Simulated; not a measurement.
# TaH (singlet): correlated methods under varied settings at distance Ta1–H2 = 4.658 Å

What do other methods and options give for TaH (singlet) at this geometry, and how long do they take?

Program: an electronic-structure code, Gaussian basis. Level of theory: the settings change from run to run. These are calculated values, not measurements.

24 further runs of the same task are left out: 2 for a known fault of the program, 18 that didn't finish, 4 set aside as unsound or not needed.

## Step 1: The geometry

The geometry derives from a PBE0/def2-TZVP stationary point (not a proven minimum). One bond is set to the value named and the two fragments are kept rigid. No spin-orbit coupling is included. Elements past krypton take def2 core potentials.

2 atoms, charge 0, spin multiplicity 1.

Atoms are counted from 1 here; the program's logs count them from 0.

No contacts short enough for the rule that draws bonds.

As a file:

```
Ta    0.0000    0.0000    0.0000
H     0.0000    0.0000    4.6580
```

## Step 2: CCSD(T) on UHF/def2-SVP

Input file in.yaml:

```yaml
crystal:
  periodic: [false, false, false]
  atoms:
    - {symbol: Ta, position_ang: [0.000000, 0.000000, 0.000000]}
    - {symbol: H, position_ang: [0.000000, 0.000000, 4.658000]}
basis:
  gaussian: {orbitals: def2-SVP}
magnetization: {spin_polarized: true, initial_magnetization: 0}
correlation: {method: ccsd_t, electrons: all}
```

On the command line:

```
dft run in.yaml --threads 1 --pin off --events-out ev --progress --plain --max-ram 2393MiB
```

Output, shortened:

```text
Functional definition: HF
  name "HF"
  cite "Fock, Z. Phys. 61, 126 (1930) doi:10.1007/BF01340294"
  parent pbe
[...]
368 factors; integrals over basis functions are off by at most 6.0e-4 eV
[...]
mean field -1544.28869227 eV, -56.7515626844 hartree, gradient 1.5e-10 eV, S^2 2.239208; 86 other end points of the search recorded, 0 dependent functions left out
determinant -1544.28869227 eV, -56.7515626844 hartree, with singles and doubles -1549.39042807 eV, -56.9390480171 hartree
determinant -1544.28501649 eV, -56.7514276020 hartree, with singles and doubles -1549.38846889 eV, -56.9389760184 hartree
determinant -1544.28367821 eV, -56.7513784211 hartree, with singles and doubles -1549.38690579 eV, -56.9389185756 hartree
determinant -1544.21388849 eV, -56.7488136961 hartree, with singles and doubles -1549.34672552 eV, -56.9374419778 hartree
determinant -1544.21330743 eV, -56.7487923426 hartree, with singles and doubles -1549.34654128 eV, -56.9374352071 hartree
determinant -1544.21055062 eV, -56.7486910318 hartree, with singles and doubles -1549.34562350 eV, -56.9374014794 hartree
determinant -1544.17853307 eV, -56.7475144086 hartree, with singles and doubles -1549.33749516 eV, -56.9371027683 hartree
determinant -1544.10743523 eV, -56.7449016111 hartree, with singles and doubles -1549.27660520 eV, -56.9348651037 hartree
determinant -1544.10717689 eV, -56.7448921174 hartree, with singles and doubles -1549.27650135 eV, -56.9348612873 hartree
[...]
determinant -1544.21055062 eV, -56.7486910318 hartree, with singles and doubles -1549.38421217 eV, -56.9388195868 hartree
determinant -1544.17853307 eV, -56.7475144086 hartree, with singles and doubles -1549.37851103 eV, -56.9386100739 hartree
determinant -1544.10743523 eV, -56.7449016111 hartree, with singles and doubles -1549.32517626 eV, -56.9366500572 hartree
determinant -1544.10717689 eV, -56.7448921174 hartree, with singles and doubles -1549.32485949 eV, -56.9366384160 hartree
determinant -1544.10523721 eV, -56.7448208352 hartree, with singles and doubles -1549.32326311 eV, -56.9365797503 hartree
determinant -1544.10482667 eV, -56.7448057484 hartree, with singles and doubles -1549.32208400 eV, -56.9365364186 hartree
determinant -1544.04111401 eV, -56.7424643513 hartree, with singles and doubles -1549.27970549 eV, -56.9349790373 hartree
determinant -1544.04050935 eV, -56.7424421302 hartree, with singles and doubles -1549.27808465 eV, -56.9349194725 hartree
determinant -1543.76934709 eV, -56.7324771011 hartree, with singles and doubles -1549.17816891 eV, -56.9312476368 hartree
reference -1544.17853640 eV, -56.7475145310 hartree; 7, 7 occupied and 30, 30 virtual orbitals, 368 factors
second order -4.72849764 eV of doubles, -0.00000000 eV of singles
cycle   1  -4.84025037 eV  change   -1.1e-1 eV  update   7.4e-2
[...]
cycle  26  -5.19994848 eV  change    1.1e-5 eV  update   8.0e-6
perturbative correction -0.35406196 eV, -0.0130115369 hartree
WARN: the results are in doubt because among natural orbitals the method converges to other amplitudes
Total energy: -1549.73254684 eV, -56.9516206500 hartree
In doubt: among natural orbitals the method converges to other amplitudes
```

Wall time 37 s (1 thread of Arm Neoverse V2, shared host).

From the report: ⟨S²⟩ of the determinant 2.009 (pure singlet: 0.00); correlation -5.5540 eV; T1 0.021; largest double amplitude 0.17. The determinant is far from a pure spin state, so its energy mixes those of several spin states (harmless only where they are near-degenerate, as at dissociation). The program marks this result as in doubt; its last lines say why.

## Step 3: BCCD(T) on RHF/def2-SVP

Input file in.yaml:

```yaml
crystal:
  periodic: [false, false, false]
  atoms:
    - {symbol: Ta, position_ang: [0.000000, 0.000000, 0.000000]}
    - {symbol: H, position_ang: [0.000000, 0.000000, 4.658000]}
basis:
  gaussian: {orbitals: def2-SVP}
magnetization: {spin_polarized: false}
correlation: {method: bccd_t, electrons: outside_noble_gas}
output: {forces: true}
```

Launched as before.

Output, shortened:

```text
Functional definition: HF
  name "HF"
  cite "Fock, Z. Phys. 61, 126 (1930) doi:10.1007/BF01340294"
  parent pbe
[...]
368 factors; integrals over basis functions are off by at most 6.0e-4 eV
[...]
mean field -1539.35411596 eV, -56.5702203499 hartree, gradient 8.8e-6 eV, S^2 0.000000; 22 other end points of the search recorded, 0 dependent functions left out; unrestricted orbitals would lower it
[...]
determinant -1539.35411596 eV, -56.5702203499 hartree, with singles and doubles -1543.95881697 eV, -56.7394399908 hartree
determinant -1539.35347891 eV, -56.5701969388 hartree, with singles and doubles -1543.96673867 eV, -56.7397311080 hartree
determinant -1539.26536402 eV, -56.5669587761 hartree, with singles and doubles -1543.91591075 eV, -56.7378632163 hartree
determinant -1538.93333101 eV, -56.5547567882 hartree, with singles and doubles -1543.41663753 eV, -56.7195152640 hartree
[...]
unrestricted determinant -1544.28868451 eV, -56.7515623994 hartree, S^2 2.2392
4 core orbitals not correlated: weight in the atoms' cores, before any rotation towards them, 1.000 or more for the frozen orbitals, at most 0.000 for the correlated occupied ones
reference -1539.35411596 eV, -56.5702203499 hartree; 3, 3 occupied and 30, 30 virtual orbitals, 368 factors
second order -3.13715352 eV of doubles, -0.00000000 eV of singles
cycle   1  -2.59424365 eV  change     3.2e0 eV  update    1.1e0
[...]
cycle  80  -5.84102362 eV  change   2.4e-11 eV  update  3.2e-10
perturbative correction -0.67258996 eV, -0.0247172250 hartree
WARN: these amplitudes may be one of several solutions (largest doubles amplitude 0.91, level shift 4.77 eV)
[...]
Total energy: -1545.86772954 eV, -56.8095912339 hartree
Atom 0 at     0.000000     0.000000     0.000000 Å, force    -0.000000     0.000000    -0.052349 eV/Å
Atom 1 at     0.000000     0.000000     4.658000 Å, force    -0.000000     0.000000     0.052349 eV/Å
Dipole moment:     0.000000    -0.000000     0.035974 e Å
```

It took 6.5 s on 1 thread of Arm Neoverse V2, shared host.

From the report: correlation -6.5136 eV; largest double amplitude 0.91. The report flags that the cluster equations may have other roots.

## Step 4: CASSCF(4,7)/def2-SVP

Input file in.yaml:

```yaml
crystal:
  periodic: [false, false, false]
  atoms:
    - {symbol: Ta, position_ang: [0.000000, 0.000000, 0.000000]}
    - {symbol: H, position_ang: [0.000000, 0.000000, 4.658000]}
basis:
  gaussian: {orbitals: def2-SVP}
correlation: {active_space: {window: {electrons: 4, orbitals: 7}, states: [{multiplicity: 1, weights: [1, 1, 1]}]}}
scf: {lower_state_search: light}
```

The command is unchanged.

Output, shortened:

```text
Functional definition: HF
  name "HF"
  cite "Fock, Z. Phys. 61, 126 (1930) doi:10.1007/BF01340294"
  parent pbe
[...]
619 factors; integrals over basis functions are off by at most 1.4e-7 eV
[...]
mean field -1539.35405169 eV, -56.5702179880 hartree, gradient 2.4e-6 eV, S^2 0.000000; 14 other end points of the search recorded, 0 dependent functions left out
reference -1539.35405169 eV, -56.5702179880 hartree; 7, 7 occupied and 30, 30 virtual orbitals, 619 factors
state -1543.84453911 eV, -56.7352403569 hartree
state -1543.82763803 eV, -56.7346192536 hartree
state -1543.80975128 eV, -56.7339619276 hartree
the orbitals are reached from a further start. From the first start the search ends at -1543.76845202 eV, -56.7324442079 hartree
Total energy: -1543.82730947 eV, -56.7346071794 hartree
```

It took 23 s on 1 thread of Arm Neoverse V2, shared host.

From the report: 441 determinants; active occupations (of the averaged states) 1.00, 0.95, 0.57, 0.54, 0.53, 0.41, 0.00.

## Step 5: CASSCF(4,3)/def2-mTZVP

Input file in.yaml:

```yaml
crystal:
  periodic: [false, false, false]
  atoms:
    - {symbol: Ta, position_ang: [0.000000, 0.000000, 0.000000]}
    - {symbol: H, position_ang: [0.000000, 0.000000, 4.658000]}
basis:
  gaussian: {orbitals: def2-mTZVP, fitting: {mean_field: def2-universal-jkfit}}
correlation: {active_space: {window: {electrons: 4, orbitals: 3}}}
```

Launched as before.

Output, shortened:

```text
Functional definition: HF
  name "HF"
  cite "Fock, Z. Phys. 61, 126 (1930) doi:10.1007/BF01340294"
  parent pbe
[...]
245 factors; integrals over basis functions are off by at most 1.4e0 eV
[...]
mean field -1539.20299136 eV, -56.5646666232 hartree, gradient 2.8e-6 eV, S^2 0.000000; 16 other end points of the search recorded, 0 dependent functions left out
reference -1539.20299136 eV, -56.5646666232 hartree; 7, 7 occupied and 32, 32 virtual orbitals, 245 factors
state -1543.03942104 eV, -56.7056528134 hartree
Total energy: -1543.03942104 eV, -56.7056528134 hartree
```

It took 3.5 s on 1 thread of Arm Neoverse V2, shared host.

From the report: 9 determinants; active occupations 2.00, 1.04, 0.96.

## Step 6: CCSDT on RHF/def2-SVP

Input file in.yaml:

```yaml
crystal:
  periodic: [false, false, false]
  atoms:
    - {symbol: Ta, position_ang: [0.000000, 0.000000, 0.000000]}
    - {symbol: H, position_ang: [0.000000, 0.000000, 4.658000]}
basis:
  gaussian: {orbitals: def2-SVP}
magnetization: {spin_polarized: false}
correlation: {method: ccsdt, electrons: all, diis_vectors: 4}
```

The command is unchanged.

Output, shortened:

```text
Functional definition: HF
  name "HF"
  cite "Fock, Z. Phys. 61, 126 (1930) doi:10.1007/BF01340294"
  parent pbe
[...]
619 factors; integrals over basis functions are off by at most 1.4e-7 eV
[...]
mean field -1539.35405169 eV, -56.5702179880 hartree, gradient 8.8e-6 eV, S^2 0.000000; 22 other end points of the search recorded, 0 dependent functions left out; unrestricted orbitals would lower it
[...]
determinant -1539.35405169 eV, -56.5702179880 hartree, with singles and doubles -1547.08159253 eV, -56.8541998759 hartree
determinant -1539.35341526 eV, -56.5701945994 hartree, with singles and doubles -1547.08801309 eV, -56.8544358273 hartree
determinant -1539.26529087 eV, -56.5669560880 hartree, with singles and doubles -1547.06277642 eV, -56.8535083967 hartree
determinant -1538.93330918 eV, -56.5547559859 hartree, with singles and doubles -1546.53910408 eV, -56.8342637930 hartree
[...]
determinant -1539.35405169 eV, -56.5702179880 hartree, with singles and doubles -1548.09529065 eV, -56.8914525946 hartree
determinant -1539.35341526 eV, -56.5701945994 hartree, with singles and doubles -1548.10523778 eV, -56.8918181450 hartree
determinant -1539.26529087 eV, -56.5669560880 hartree, with singles and doubles -1548.10204500 eV, -56.8917008125 hartree
determinant -1538.93330918 eV, -56.5547559859 hartree, with singles and doubles -1548.08675480 eV, -56.8911389079 hartree
unrestricted determinant -1544.28869358 eV, -56.7515627326 hartree, S^2 2.2392
reference -1539.35405169 eV, -56.5702179880 hartree; 7, 7 occupied and 30, 30 virtual orbitals, 619 factors
second order -6.52353123 eV of doubles, -0.00000000 eV of singles
cycle   1  -6.25767657 eV  change   -7.7e-1 eV  update   2.3e-1
[...]
cycle  96  -9.67693985 eV  change   -3.3e-7 eV  update   7.1e-7
WARN: the results are in doubt because among natural orbitals the method converges to other amplitudes
Total energy: -1549.03099154 eV, -56.9258389681 hartree
In doubt: among natural orbitals the method converges to other amplitudes
```

Run time: 30 s. Hardware: 1 thread of Arm Neoverse V2, shared host.

From the report: correlation -9.6769 eV; T1 0.202; largest double amplitude 1.40. Mind the lines of doubt at the end of the log.

## Step 7: CCSDT on UHF/def2-SVP

Input file in.yaml:

```yaml
crystal:
  periodic: [false, false, false]
  atoms:
    - {symbol: Ta, position_ang: [0.000000, 0.000000, 0.000000]}
    - {symbol: H, position_ang: [0.000000, 0.000000, 4.658000]}
basis:
  gaussian: {orbitals: def2-SVP}
magnetization: {spin_polarized: true, initial_magnetization: 0}
correlation: {method: ccsdt, electrons: outside_noble_gas}
accuracy: high
```

The command is unchanged.

Output, shortened:

```text
Functional definition: HF
  name "HF"
  cite "Fock, Z. Phys. 61, 126 (1930) doi:10.1007/BF01340294"
  parent pbe
[...]
645 factors; integrals over basis functions are off by at most 8.9e-9 eV
[...]
mean field -1544.28869617 eV, -56.7515628277 hartree, gradient 5.0e-11 eV, S^2 2.239206; 89 other end points of the search recorded, 0 dependent functions left out
determinant -1544.28869617 eV, -56.7515628277 hartree, with singles and doubles -1546.27486326 eV, -56.8245531219 hartree
determinant -1544.28503429 eV, -56.7514282560 hartree, with singles and doubles -1546.27280411 eV, -56.8244774496 hartree
determinant -1544.28369832 eV, -56.7513791602 hartree, with singles and doubles -1546.27124389 eV, -56.8244201128 hartree
determinant -1544.21389404 eV, -56.7488139002 hartree, with singles and doubles -1546.25201314 eV, -56.8237133958 hartree
[...]
determinant -1544.04112873 eV, -56.7424648922 hartree, with singles and doubles -1546.28159438 eV, -56.8248004861 hartree
determinant -1544.04051900 eV, -56.7424424851 hartree, with singles and doubles -1546.28001170 eV, -56.8247423236 hartree
determinant -1543.76936590 eV, -56.7324777923 hartree, with singles and doubles -1546.18921520 eV, -56.8214056140 hartree
[...]
4 core orbitals not correlated: weight in the atoms' cores, before any rotation towards them, 0.999 or more for the frozen orbitals, at most 0.000 for the correlated occupied ones
reference -1544.17855022 eV, -56.7475150389 hartree; 3, 3 occupied and 30, 30 virtual orbitals, 645 factors
second order -1.47718866 eV of doubles, -0.00000000 eV of singles
cycle   1  -1.72920678 eV  change   -2.5e-1 eV  update   6.6e-2
[...]
cycle 285  -2.59905061 eV  change  -1.2e-10 eV  update  4.3e-10
WARN: the results are in doubt because among natural orbitals full CI differs from the method by +1.239 eV
Total energy: -1546.77760083 eV, -56.8430283871 hartree
In doubt: among natural orbitals full CI differs from the method by +1.239 eV
```

It took 96 s on 1 thread of Arm Neoverse V2, shared host.

From the report: ⟨S²⟩ of the determinant 2.009 (pure singlet: 0.00); correlation -2.5991 eV; T1 0.038; largest double amplitude 0.56. The determinant is far from a pure spin state, so its energy mixes those of several spin states (harmless only where they are near-degenerate, as at dissociation). Mind the lines of doubt at the end of the log.

## Step 8: All runs side by side

 † marks a result that the program doubts.

| level | correlated | functions | energy (eV) | time |
| --- | --- | --- | --- | --- |
| CCSD(T) on UHF/def2-SVP † | all | 37 | -1549.7325 | 37 s |
| BCCD(T) on RHF/def2-SVP † | outside noble gas | 37 | -1545.8677 | 6.5 s |
| CASSCF(4,7)/def2-SVP (mean of several states) |  | 37 | -1543.8273 | 23 s |
| CASSCF(4,3)/def2-mTZVP |  | 39 | -1543.0394 | 3.5 s |
| CCSDT on RHF/def2-SVP † | all | 37 | -1549.0310 | 30 s |
| CCSDT on UHF/def2-SVP † | outside noble gas | 37 | -1546.7776 | 96 s |

## Step 9: What came out

| quantity | value |
| --- | --- |
| runs | 6 |
| quickest | CASSCF(4,3)/def2-mTZVP, 3.5 s |
| slowest | CCSDT on UHF/def2-SVP †, 96 s |

Total energies in different bases, with other cores or another treatment of relativity can't be set against each other. CCSDT on UHF/def2-SVP † took 27 times as long as CASSCF(4,3)/def2-mTZVP; the jobs differ in more than the method.
